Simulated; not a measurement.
**ZnGeAs2: one candidate structure**

Aim: relax ZnGeAs2 from this start, structure reported for this formula (I-42d, No. 122), and see where it ends.

Program: an electronic-structure code. Level of theory: DFT PBE, scalar-relativistic, plane waves, PAW. These are calculated values, not measurements.

1 further run of the same task is left out (it didn't finish).

**1. The structure to begin with**

Symmetry: I-42d, No. 122, tetragonal system. The conventional cell has a = 5.670 Å, b = 5.670 Å, c = 11.150 Å, α = 90.00°, β = 90.00°, γ = 90.00°. Around Zn (site symmetry -4) lie 4 As at 2.49 Å. Ge (site symmetry -4) has 4 As at 2.40 Å as nearest neighbours. As (site symmetry 2) has 2 Ge at 2.40 Å and 2 Zn at 2.49 Å as nearest neighbours.

Coordinates:

```cif
data_structure
_symmetry_space_group_name_H-M 'P 1'
_symmetry_Int_Tables_number 1
_cell_length_a 6.8670
_cell_length_b 6.8670
_cell_length_c 6.8670
_cell_angle_alpha 131.232
_cell_angle_beta 131.232
_cell_angle_gamma 71.444
_cell_volume 179.23
loop_
_atom_site_label
_atom_site_type_symbol
_atom_site_fract_x
_atom_site_fract_y
_atom_site_fract_z
_atom_site_occupancy
Zn1 Zn 0.00000 0.00000 0.00000 1
Zn2 Zn 0.75000 0.25000 0.50000 1
Ge1 Ge 0.50000 0.50000 0.00000 1
Ge2 Ge 0.25000 0.75000 0.50000 1
As1 As 0.37500 0.38900 0.51400 1
As2 As 0.61100 0.12500 0.98600 1
As3 As 0.87500 0.86100 0.48600 1
As4 As 0.13900 0.62500 0.01400 1
```

**2. Probe: one point at the start**

The input, input.yaml:

```yaml
crystal:
  lattice:
    - [-2.835, 2.835, 5.575]
    - [2.835, -2.835, 5.575]
    - [2.835, 2.835, -5.575]
  atoms:
    - { symbol: Zn, position: [0.0, 0.0, 0.0] }
    - { symbol: Zn, position: [0.75, 0.25, 0.5] }
    - { symbol: Ge, position: [0.5, 0.5, 0.0] }
    - { symbol: Ge, position: [0.25, 0.75, 0.5] }
    - { symbol: As, position: [0.375, 0.389, 0.514] }
    - { symbol: As, position: [0.611, 0.125, 0.986] }
    - { symbol: As, position: [0.875, 0.861, 0.486] }
    - { symbol: As, position: [0.139, 0.625, 0.014] }
basis:
  ecutwfc: 420
kpoints:
  mp_grid: { grid: [4, 4, 4] }
hamiltonian:
  xc: pbe
scf:
  occupations: { method: gaussian, width: 0.1 }
  lower_state_search: "off"
output:
  forces: true
  stress: true
  eigenvalues: true
```

Launch:

```bash
dft run input.yaml --threads 1 --pin off --max-ram 2560MiB --backend cpu --events-out ev --progress --plain --runs-dir out
```

Output, shortened:

```text
Warning: RAYON_NUM_THREADS=1 ignored (pool sized by the plan → 1); use --threads N
[...]
Pseudopotentials: kind: paw
Pseudopotential: Zn, paw, valence charge 12, recommended cutoff 420 eV (normal), Zn.paw
Pseudopotential: Ge, paw, valence charge 14, recommended cutoff 420 eV (normal), Ge.paw
Pseudopotential: As, paw, valence charge 15, recommended cutoff 420 eV (normal), As.paw
Functional definition: PBE
[...]
Crystal: 8 atoms, lattice volume = 179.230 Å³
Basis set: ecut = 420 eV, 3523 PW (Γ), exchange–correlation on 96×96×96 points (8 copies of the dense FFT grid, shifted against one another)
Bands: 68, of which v1, the nominal top of the filled ones, is band 56 counted from 1 (55 counted from 0)
[...]
Entropy (-TS):   -0.000124 eV (-0.015 meV/atom)
Fermi energy:    8.500796 eV
[...]
--- Forces (eV/Å), atoms counted from 1 ---
  atom   1  Zn     0.00000000     0.00000000     0.00000000
  atom   2  Zn     0.00000000     0.00000000    -0.00000000
  atom   3  Ge     0.00000000    -0.00000000    -0.00000000
  atom   4  Ge     0.00000000    -0.00000000     0.00000000
  atom   5  As    -0.87027054     0.00000000     0.00000000
  atom   6  As    -0.00000000     0.87027054     0.00000000
  atom   7  As     0.87027054     0.00000000    -0.00000000
  atom   8  As    -0.00000000    -0.87027054    -0.00000000
[...]
--- Stress (GPa, compression-positive) ---
        3.722460      -0.000000      -0.000000
        0.000000       3.722460       0.000000
       -0.000000       0.000000       3.374065
  P = ⅓ Tr σ = 3.6063 GPa (36.063 kbar)
--- Band table (eV; the first three rows and the last of 13) ---
[...]
```

Run time: 12 s. Hardware: 1 thread of Arm Neoverse V2, shared host; peak memory 0.47 GiB.

The probe gives pressure 3.6 GPa, largest force 0.87 eV/Å, gap on this mesh 0.33 eV. Stress or forces are large, so a loose relaxation on a coarse mesh comes first.

**3. A loose first relaxation**

input.yaml, as its differences from that of step 2:

```diff
@@ -27 +27,6 @@
   eigenvalues: true
+relax:
+  adjacent_minimum: "off"
+  f_tol: 0.04
+  max_steps: 70
+  cell: { stress_tol: 0.4 }
```

Launch:

```bash
dft run input.yaml --threads 1 --pin off --max-ram 2560MiB --backend cpu --events-out ev --progress --plain --runs-dir out
```

Output:

```text
Warning: RAYON_NUM_THREADS=1 ignored (pool sized by the plan → 1); use --threads N
Engine: dft, aarch64-unknown-linux-gnu
[... 5 set-up lines as earlier in the session ...]
  parameter kappa = 0.804
  parameter beta = 0.06672455060314922
  exchange = pbe_x(kappa = kappa, mu = beta*pi^2/3)
  correlation = pbe_c(beta = beta)
Crystal: 8 atoms, lattice volume = 179.230 Å³
Basis set: ecut = 420 eV, 3523 PW (Γ), exchange–correlation on 96×96×96 points (8 copies of the dense FFT grid, shifted against one another)
Bands: 68, of which v1, the nominal top of the filled ones, is band 56 counted from 1 (55 counted from 0)
Symmetry: 8 space group operations
Space group: I-42d (ITA 122), of the structure as read, at distance tolerance 5.6e-5 Å
k-points: 13 of 64 (time reversal used)
Non-local potential: Zn, projectors of the file, l = 0: 2, l = 1: 2, l = 2: 3, l = 3: 1
Non-local potential: Ge, projectors of the file, l = 0: 2, l = 1: 2, l = 2: 3, l = 3: 1
Non-local potential: As, projectors of the file, l = 0: 2, l = 1: 2, l = 2: 3, l = 3: 1
PAW form: soft (Blöchl's): semilocal exchange-correlation on the pseudo side does not see the compensation charge
PAW one-centre angular grid: Zn, 590 points (default); XC on 64 Gauss nodes
PAW one-centre angular grid: Ge, 590 points (default); XC on 64 Gauss nodes
PAW one-centre angular grid: As, 590 points (default); XC on 64 Gauss nodes
Initial density: superposition of atomic densities (neutral atoms: chi_scale 0, normalization atom), corrected by the library's trained network
Initial wavefunctions: pseudopotential atomic-orbital guess
Functional: x = pbe(κ = 0.804, μ = 0.2195149727645171), c = pbe(β = 0.06672455060314922)
SCF iter   1: F=—  HF=-34653.666532 eV  |F-HF|=—  |Δ(HF+E_count)|=         —  Δρ=9.12e-4  dr2=1.51e-3  ethr=1.77e-3  ⟨swp⟩=5.8  Hψ=3294  notcnv=0  defer=5
preconditioner: auto → Resta (q_TF=auto, 2.523 Å⁻¹)  ε∞=5.0  [insulator: Δε(μ)=0.324 eV  Ē_g=10.009 eV  σ=0.100 eV  W_gap=0.98  n_scr=44 (ndim 8)  ℏωp=20.0 eV  f_vac=0.079  D(μ)=0.03/eV (n_scr^D=0)  ε∞_Penn≈5.0]
SCF iter   2: F=—  HF=-34653.664693 eV  |F-HF|=—  |Δ(HF+E_count)|=   1.84e-3  Δρ=5.03e-4  dr2=5.46e-4  ethr=1.34e-6  ⟨swp⟩=2.0  Hψ=1755  notcnv=0  defer=6
SCF iter   3: F=—  HF=-34653.664658 eV  |F-HF|=—  |Δ(HF+E_count)|=   3.56e-5  Δρ=2.43e-4  dr2=1.16e-4  ethr=4.87e-7  ⟨swp⟩=2.0  Hψ=1536  notcnv=0  defer=6
SCF iter   4: F=—  HF=-34653.664686 eV  |F-HF|=—  |Δ(HF+E_count)|=   2.88e-5  Δρ=7.97e-5  dr2=1.32e-5  ethr=1.04e-7  ⟨swp⟩=2.0  Hψ=1146  notcnv=0  defer=6
SCF iter   5: F=—  HF=-34653.664699 eV  |F-HF|=—  |Δ(HF+E_count)|=   1.24e-5  Δρ=5.55e-5  dr2=5.55e-6  ethr=1.18e-8  ⟨swp⟩=2.0  Hψ=1536  notcnv=0  defer=6
SCF iter   6: F=—  HF=-34653.664698 eV  |F-HF|=—  |Δ(HF+E_count)|=   9.41e-7  Δρ=3.03e-5  dr2=1.15e-6  ethr=4.96e-9  ⟨swp⟩=2.0  Hψ=1091  notcnv=0  defer=6
SCF iter   7: F=—  HF=-34653.664699 eV  |F-HF|=—  |Δ(HF+E_count)|=   9.59e-7  Δρ=7.51e-6  dr2=1.11e-7  ethr=1.02e-9  ⟨swp⟩=3.0  Hψ=1563  notcnv=0  defer=6
SCF iter   8: F=-34653.664699 eV  HF=-34653.664699 eV  |F-HF|=2.07e-8  |Δ(HF+E_count)|=   6.83e-8  Δρ=2.84e-6  dr2=1.18e-8  ethr=8.93e-11  ⟨swp⟩=8.0  Hψ=3951  notcnv=0
SCF 1 converged in 8 iterations: F = -34653.664699 eV  dr2 = 1.18e-8
relax step   1: F+E_penalty+E_count = -34653.66469881 eV  Δ(F+E_penalty+E_count) = +0.000e0 eV  max|allowed force component| = 8.703e-1 eV/Å  Δτ_max = 0.0000 Å  P = +3.606 GPa  Ω = 179.230 Å³  (8 SCF iters, dr2 threshold 1.00e-7 eV, accepted)
Crystal: 8 atoms, lattice volume = 186.131 Å³
Basis set: ecut = 420 eV, 3651 PW (Γ), exchange–correlation on 96×96×96 points (8 copies of the dense FFT grid, shifted against one another)
Initial density: handed on by an earlier stage of this run
Initial wavefunctions: those handed on with the density
iter 1 solved again at ethr=1.49e-5 eV; its pass at ethr=3.10e-3 eV (dr2=1.67e-2 eV) is discarded
SCF iter   1: F=—  HF=-34653.875152 eV  |F-HF|=—  |Δ(HF+E_count)|=         —  Δρ=3.67e-3  dr2=1.65e-2  ethr=1.49e-5  ⟨swp⟩=1.3  Hψ=3873  notcnv=0
preconditioner: auto → Kerker (q_TF=auto, 2.507 Å⁻¹)  [metal: Δε(μ)=0.030 eV  Ē_g=9.812 eV  σ=0.100 eV  W_gap=0.16  n_scr=60 (ndim 8)  ℏωp=19.6 eV  f_vac=0.094  D(μ)=0.41/eV (n_scr^D=0)]
SCF iter   2: F=—  HF=-34653.874944 eV  |F-HF|=—  |Δ(HF+E_count)|=   2.09e-4  Δρ=2.20e-3  dr2=6.79e-3  ethr=1.47e-5  ⟨swp⟩=1.0  Hψ=884  notcnv=0
SCF iter   3: F=—  HF=-34653.875207 eV  |F-HF|=—  |Δ(HF+E_count)|=   2.63e-4  Δρ=4.45e-4  dr2=4.92e-4  ethr=6.06e-6  ⟨swp⟩=3.0  Hψ=1613  notcnv=0
SCF iter   4: F=—  HF=-34653.875131 eV  |F-HF|=—  |Δ(HF+E_count)|=   7.58e-5  Δρ=2.95e-4  dr2=1.85e-4  ethr=4.39e-7  ⟨swp⟩=2.0  Hψ=1613  notcnv=0
SCF iter   5: F=—  HF=-34653.875239 eV  |F-HF|=—  |Δ(HF+E_count)|=   1.08e-4  Δρ=2.19e-4  dr2=7.45e-5  ethr=1.65e-7  ⟨swp⟩=2.0  Hψ=1221  notcnv=0
SCF iter   6: F=—  HF=-34653.875222 eV  |F-HF|=—  |Δ(HF+E_count)|=   1.68e-5  Δρ=6.87e-5  dr2=1.40e-5  ethr=6.65e-8  ⟨swp⟩=2.0  Hψ=1613  notcnv=0
SCF iter   7: F=—  HF=-34653.875239 eV  |F-HF|=—  |Δ(HF+E_count)|=   1.69e-5  Δρ=1.95e-5  dr2=8.93e-7  ethr=1.25e-8  ⟨swp⟩=2.0  Hψ=1223  notcnv=0
SCF iter   8: F=-34653.875240 eV  HF=-34653.875240 eV  |F-HF|=1.77e-8  |Δ(HF+E_count)|=   1.43e-6  Δρ=6.96e-6  dr2=8.13e-8  ethr=7.14e-10  ⟨swp⟩=6.0  Hψ=3531  notcnv=0
SCF 2 converged in 8 iterations: F = -34653.875240 eV  dr2 = 8.13e-8
relax step   2: F+E_penalty+E_count = -34653.87524010 eV  Δ(F+E_penalty+E_count) = -2.105e-1 eV  max|allowed force component| = 1.229e-1 eV/Å  Δτ_max = 0.0646 Å  P = +0.592 GPa  Ω = 186.131 Å³  energy of the carried Pulay correction = -1.656e-3 eV  (8 SCF iters, dr2 threshold 8.00e-7 eV, accepted)
Crystal: 8 atoms, lattice volume = 187.703 Å³
Basis set: ecut = 420 eV, 3707 PW (Γ), exchange–correlation on 96×96×96 points (8 copies of the dense FFT grid, shifted against one another)
iter 1 solved again at ethr=7.23e-7 eV; its pass at ethr=3.10e-3 eV (dr2=8.10e-4 eV) is discarded
SCF iter   1: F=—  HF=-34653.883349 eV  |F-HF|=—  |Δ(HF+E_count)|=         —  Δρ=7.94e-4  dr2=8.23e-4  ethr=7.23e-7  ⟨swp⟩=2.5  Hψ=4530  notcnv=0
preconditioner: auto → Kerker (q_TF=auto, 2.503 Å⁻¹)  [metal: Δε(μ)=0.063 eV  Ē_g=9.768 eV  σ=0.100 eV  W_gap=0.32  n_scr=44 (ndim 8)  ℏωp=19.5 eV  f_vac=0.091  D(μ)=0.49/eV (n_scr^D=0)]
SCF iter   2: F=—  HF=-34653.883375 eV  |F-HF|=—  |Δ(HF+E_count)|=   2.54e-5  Δρ=4.91e-4  dr2=3.68e-4  ethr=7.23e-7  ⟨swp⟩=1.0  Hψ=884  notcnv=0
SCF iter   3: F=—  HF=-34653.883404 eV  |F-HF|=—  |Δ(HF+E_count)|=   2.98e-5  Δρ=1.12e-4  dr2=2.60e-5  ethr=3.29e-7  ⟨swp⟩=2.6  Hψ=1453  notcnv=0
SCF iter   4: F=—  HF=-34653.883399 eV  |F-HF|=—  |Δ(HF+E_count)|=   5.11e-6  Δρ=7.42e-5  dr2=1.02e-5  ethr=2.33e-8  ⟨swp⟩=2.0  Hψ=1613  notcnv=0
SCF iter   5: F=—  HF=-34653.883405 eV  |F-HF|=—  |Δ(HF+E_count)|=   5.27e-6  Δρ=3.98e-5  dr2=2.92e-6  ethr=9.09e-9  ⟨swp⟩=2.8  Hψ=1523  notcnv=0
SCF iter   6: F=-34653.883405 eV  HF=-34653.883405 eV  |F-HF|=5.75e-7  |Δ(HF+E_count)|=  3.86e-10  Δρ=1.41e-5  dr2=5.72e-7  ethr=7.14e-10  ⟨swp⟩=3.2  Hψ=3497  notcnv=0
SCF 3 converged in 6 iterations: F = -34653.883405 eV  dr2 = 5.72e-7
relax step   3: F+E_penalty+E_count = -34653.88340514 eV  Δ(F+E_penalty+E_count) = -8.165e-3 eV  max|allowed force component| = 2.253e-2 eV/Å  Δτ_max = 0.0115 Å  P = +0.056 GPa  Ω = 187.703 Å³  energy of the carried Pulay correction = -2.024e-3 eV  (6 SCF iters, dr2 threshold 8.00e-7 eV, accepted)
Initial wavefunctions: pseudopotential atomic-orbital guess (no wavefunctions were taken with the density)
iter 1 solved again at ethr=1.35e-7 eV; its pass at ethr=3.10e-3 eV (dr2=1.51e-4 eV) is discarded
SCF iter   1: F=—  HF=-34653.861373 eV  |F-HF|=—  |Δ(HF+E_count)|=         —  Δρ=7.63e-4  dr2=3.05e-5  ethr=1.35e-7  ⟨swp⟩=2.3  Hψ=5115  notcnv=0
preconditioner: auto → Kerker (q_TF=auto, 2.503 Å⁻¹)  [metal: Δε(μ)=0.060 eV  Ē_g=9.770 eV  σ=0.100 eV  W_gap=0.31  n_scr=44 (ndim 8)  ℏωp=19.5 eV  f_vac=0.090  D(μ)=0.49/eV (n_scr^D=0)]
SCF iter   2: F=—  HF=-34653.879420 eV  |F-HF|=—  |Δ(HF+E_count)|=   1.80e-2  Δρ=3.89e-4  dr2=8.60e-6  ethr=2.72e-8  ⟨swp⟩=2.1  Hψ=1224  notcnv=0
SCF iter   3: F=—  HF=-34653.885375 eV  |F-HF|=—  |Δ(HF+E_count)|=   5.95e-3  Δρ=6.93e-5  dr2=1.24e-6  ethr=7.68e-9  ⟨swp⟩=2.0  Hψ=1223  notcnv=0
SCF iter   4: F=—  HF=-34653.885528 eV  |F-HF|=—  |Δ(HF+E_count)|=   1.54e-4  Δρ=2.47e-5  dr2=5.45e-7  ethr=1.10e-9  ⟨swp⟩=2.0  Hψ=1170  notcnv=0
SCF iter   5: F=—  HF=-34653.885540 eV  |F-HF|=—  |Δ(HF+E_count)|=   1.22e-5  Δρ=1.03e-5  dr2=2.16e-7  ethr=4.87e-10  ⟨swp⟩=2.0  Hψ=1095  notcnv=0
SCF iter   6: F=—  HF=-34653.885542 eV  |F-HF|=—  |Δ(HF+E_count)|=   1.89e-6  Δρ=4.20e-6  dr2=6.57e-8  ethr=1.93e-10  ⟨swp⟩=2.1  Hψ=1220  notcnv=0
SCF iter   7: F=—  HF=-34653.885542 eV  |F-HF|=—  |Δ(HF+E_count)|=   1.04e-7  Δρ=1.72e-6  dr2=1.18e-8  ethr=5.87e-11  ⟨swp⟩=2.1  Hψ=1253  notcnv=0
SCF iter   8: F=-34653.885543 eV  HF=-34653.885542 eV  |F-HF|=2.79e-9  |Δ(HF+E_count)|=   9.01e-9  Δρ=6.72e-7  dr2=6.10e-10  ethr=4.57e-12  ⟨swp⟩=4.0  Hψ=2732  notcnv=0
SCF 4 converged in 8 iterations: F = -34653.885543 eV  dr2 = 6.10e-10
relax step   4: F+E_penalty+E_count = -34653.88554250 eV  Δ(F+E_penalty+E_count) = -2.137e-3 eV  max|allowed force component| = 2.262e-2 eV/Å  Δτ_max = 0.0000 Å  P = +0.060 GPa  Ω = 187.703 Å³  stress off target by 6.75e-2 GPa  SCF on the basis re-selected at this cell (its energy is not comparable with the rows above)  (8 SCF iters)
basis re-selected at this cell: Δ(F+E_penalty+E_count) = -2.137e-3 eV, ΔP = +0.004 GPa vs the last step (what re-selecting the basis moved, of the pressure what is left beyond the Pulay correction that the steps carried, after the strain that the cell walked since its last selection, with what the two solves' SCF thresholds leave and, on support functions, any second-order correction that the steps lacked; it is no measure of the basis error at this ecutwfc). This SCF's stress stands 6.75e-2 GPa from its target on what of the cell is left free (relax.cell.stress_tol is 4.00e-1 GPa) and its largest allowed force component is 2.26e-2 eV/Å (relax.f_tol is 4.00e-2 eV/Å): within both
SCF converged after 8 iterations
Free energy (F): -34653.885543 eV
Harris-Foulkes:  -34653.885542 eV  (|F-HF|=2.79e-9)
Internal energy: -34653.883099 eV  (E = F + TS)
E sigma→0 (E₀):  -34653.884321 eV
Entropy (-TS):   -0.002443 eV (-0.305 meV/atom)
Fermi energy:    7.789038 eV
--- Per-component energies (eV) ---
  E_band       = -1352.614386
  E_kinetic    = 894.015725
  E_local      = -16372.922382  (includes V_loc(G=0)·N_el)
  E_nonlocal   = -621.438017
  E_hartree    = 7890.727088
  E_xc         = -741.029768
  E_vxc        = -548.253497  (∫ρ·V_xc dr)
  E_paw        = -15032.845021  (= ΣΔE_a)
  E_vpaw       = -485.470995  (= ΣTr[D̂ρ^β])
  E_aug_tail   = -0.000103  (compensation charges beyond the density's cutoff)
  E_ewald      = -10670.390621
  E_smearing   = -0.002443  (= −TS)
  E_closure    = -0.000000  (closes the sum)
  Σ components = -34653.885543   (vs F -34653.885543, Δ=0.00e0)
--- Forces (eV/Å), atoms counted from 1 ---
  atom   1  Zn     0.00000000     0.00000000     0.00000000
  atom   2  Zn     0.00000000    -0.00000000     0.00000000
  atom   3  Ge     0.00000000     0.00000000     0.00000000
  atom   4  Ge     0.00000000    -0.00000000     0.00000000
  atom   5  As    -0.02261691     0.00000000     0.00000000
  atom   6  As    -0.00000000     0.02261691     0.00000000
  atom   7  As     0.02261691     0.00000000     0.00000000
  atom   8  As    -0.00000000    -0.02261691    -0.00000000
  max |Σ_I F_I| component: 2.32e-17 eV/Å
--- Stress (GPa, compression-positive) ---
        0.067531       0.000000       0.000000
        0.000000       0.067531       0.000000
        0.000000       0.000000       0.045969
  P = ⅓ Tr σ = 0.0603 GPa (0.603 kbar)
--- Band table (eV; the first three rows and the last of 13) ---
  k-point 0: bands = ["-27.6322", "-27.6317", "-27.6316", "-27.6316", "-27.6316", "-27.6314", "-27.6307", "-27.6307", "-27.5640", "-27.5635", "-27.5633", "-27.5633", "-27.5350", "-27.5345", "-27.5337", "-27.5337", "-27.5190", "-27.5189", "-27.5189", "-27.5188", "-17.1347", "-17.1340", "-17.1340", "-17.1305", "-17.1267", "-17.1267", "-17.1137", "-17.1123", "-17.1108", "-17.1090", "-5.1729", "-2.8369", "-2.8369", "-2.8308", "-1.2526", "0.6966", "0.8194", "0.8394", "0.8394", "0.9098", "0.9620", "0.9652", "1.0448", "1.0764", "1.0764", "1.0774", "2.8856", "3.9321", "3.9321", "4.1398", "4.3330", "5.3505", "5.3505", "7.7080", "7.7080", "7.7339", "7.7945", "9.0905", "9.2146", "10.6714", "10.6714", "10.8645", "12.1996", "12.3207", "12.4590", "12.4590", "13.3890", "13.3890"]
  k-point 1: bands = ["-27.6320", "-27.6317", "-27.6317", "-27.6314", "-27.6314", "-27.6313", "-27.6309", "-27.6309", "-27.5638", "-27.5635", "-27.5634", "-27.5634", "-27.5346", "-27.5343", "-27.5339", "-27.5339", "-27.5191", "-27.5190", "-27.5188", "-27.5188", "-17.1348", "-17.1340", "-17.1328", "-17.1303", "-17.1277", "-17.1275", "-17.1134", "-17.1124", "-17.1105", "-17.1093", "-4.8194", "-3.3606", "-3.1285", "-2.8804", "-0.7388", "0.4202", "0.8262", "0.8375", "0.9148", "0.9345", "0.9402", "0.9517", "0.9844", "1.0510", "1.1110", "1.2687", "2.7025", "3.7243", "4.2440", "4.6891", "4.7384", "5.0209", "5.7745", "6.0878", "6.5626", "7.4725", "9.2353", "9.3311", "10.3667", "10.8261", "11.3027", "11.3881", "11.7738", "11.9145", "12.4628", "12.9079", "13.9226", "14.0529"]
  k-point 2: bands = ["-27.6318", "-27.6318", "-27.6316", "-27.6316", "-27.6313", "-27.6313", "-27.6310", "-27.6310", "-27.5636", "-27.5636", "-27.5635", "-27.5635", "-27.5343", "-27.5343", "-27.5341", "-27.5341", "-27.5191", "-27.5191", "-27.5187", "-27.5187", "-17.1344", "-17.1344", "-17.1305", "-17.1305", "-17.1289", "-17.1289", "-17.1127", "-17.1127", "-17.1099", "-17.1099", "-4.0499", "-4.0499", "-3.2192", "-3.2192", "0.0067", "0.0067", "0.8349", "0.8349", "0.9284", "0.9284", "0.9518", "0.9518", "0.9791", "0.9791", "1.1172", "1.1172", "2.7250", "2.7250", "4.2885", "4.2885", "5.9912", "5.9912", "6.6111", "6.6111", "7.0374", "7.0374", "8.2981", "8.2981", "10.3040", "10.3040", "11.6715", "11.6715", "11.9141", "11.9141", "13.2428", "13.2428", "13.4657", "13.4657"]
  k-point 12: bands = ["-27.6323", "-27.6323", "-27.6314", "-27.6314", "-27.6311", "-27.6311", "-27.6309", "-27.6309", "-27.5637", "-27.5637", "-27.5633", "-27.5633", "-27.5347", "-27.5347", "-27.5337", "-27.5337", "-27.5189", "-27.5189", "-27.5189", "-27.5189", "-17.1349", "-17.1349", "-17.1326", "-17.1326", "-17.1258", "-17.1258", "-17.1135", "-17.1135", "-17.1095", "-17.1095", "-4.3606", "-4.3606", "-2.8603", "-2.8603", "-0.0360", "-0.0360", "0.8698", "0.8698", "0.8841", "0.8841", "0.9858", "0.9858", "0.9934", "0.9934", "1.1051", "1.1051", "3.9657", "3.9657", "4.5150", "4.5150", "5.1811", "5.1811", "5.9316", "5.9316", "6.4991", "6.4991", "8.8254", "8.8254", "9.1609", "9.1609", "10.0301", "10.0301", "11.0276", "11.0276", "13.6642", "13.6642", "14.0333", "14.0333"]
--- Relaxed structure (3 steps of the walk, 3 accepted, 1 SCFs on fresh bases) ---
  F+E_penalty+E_count = -34653.88554250 eV   max|allowed force component| = 2.262e-2 eV/Å   (the final SCF, on the basis selected at the relaxed cell)
  cell:  # Å, volume = 187.7026 Å³
    - [-2.8748837099721785, 2.8748837099721785, 5.677664833922693]
    - [2.8748837099721785, -2.8748837099721785, 5.677664833922693]
    - [2.8748837099721785, 2.8748837099721785, -5.677664833922693]
  atoms:
    - { symbol: Zn, position: [1.5080853039107782e-34, 3.824346287426904e-20, 3.824346287426943e-20] }
    - { symbol: Zn, position: [0.75, 0.25000000000000006, 0.5] }
    - { symbol: Ge, position: [0.5, 0.5, -8.359513989847487e-19] }
    - { symbol: Ge, position: [0.25000000000000006, 0.75, 0.5] }
    - { symbol: As, position: [0.375, 0.3755808545370901, 0.50058085453709] }
    - { symbol: As, position: [0.6244191454629097, 0.125, 0.9994191454629097] }
    - { symbol: As, position: [0.875, 0.87441914546291, 0.49941914546291] }
    - { symbol: As, position: [0.12558085453708986, 0.6249999999999999, 0.0005808545370899754] }
```

It took 58 s on 1 thread of Arm Neoverse V2, shared host; peak memory 0.51 GiB.

The steps of the relaxation:

```csv
step,E - E(step 1) (eV/cell),largest force component (eV/Å),pressure (GPa),volume (Å³)
1,0.0000,0.8703,3.61,179.23
2,-0.2105,0.1229,0.59,186.13
3,-0.2187,0.0225,0.06,187.70
4,-0.2208,0.0226,0.06,187.70
```

Step 1 is the start. Step 4 repeats the geometry before it on a plane-wave basis chosen anew for that cell, so its energy need not be comparable with the rows above.

Lengths and angles in the start's conventional setting:

|  | before | after | change |
| --- | --- | --- | --- |
| a (Å) | 5.670 | 5.750 | +1.4 % |
| b (Å) | 5.670 | 5.750 | +1.4 % |
| c (Å) | 11.150 | 11.355 | +1.8 % |
| volume (Å³/atom) | 22.40 | 23.46 | +4.7 % |
| shortest distance (Å) | 2.396 | 2.477 | +3.4 % |
| space group (0.01 Å) | I-42d | I-42d | same |

Forces and stress were held to the start's 8 operations: a distortion of lower symmetry was not tested.

(Continued in part 2 of 2.)
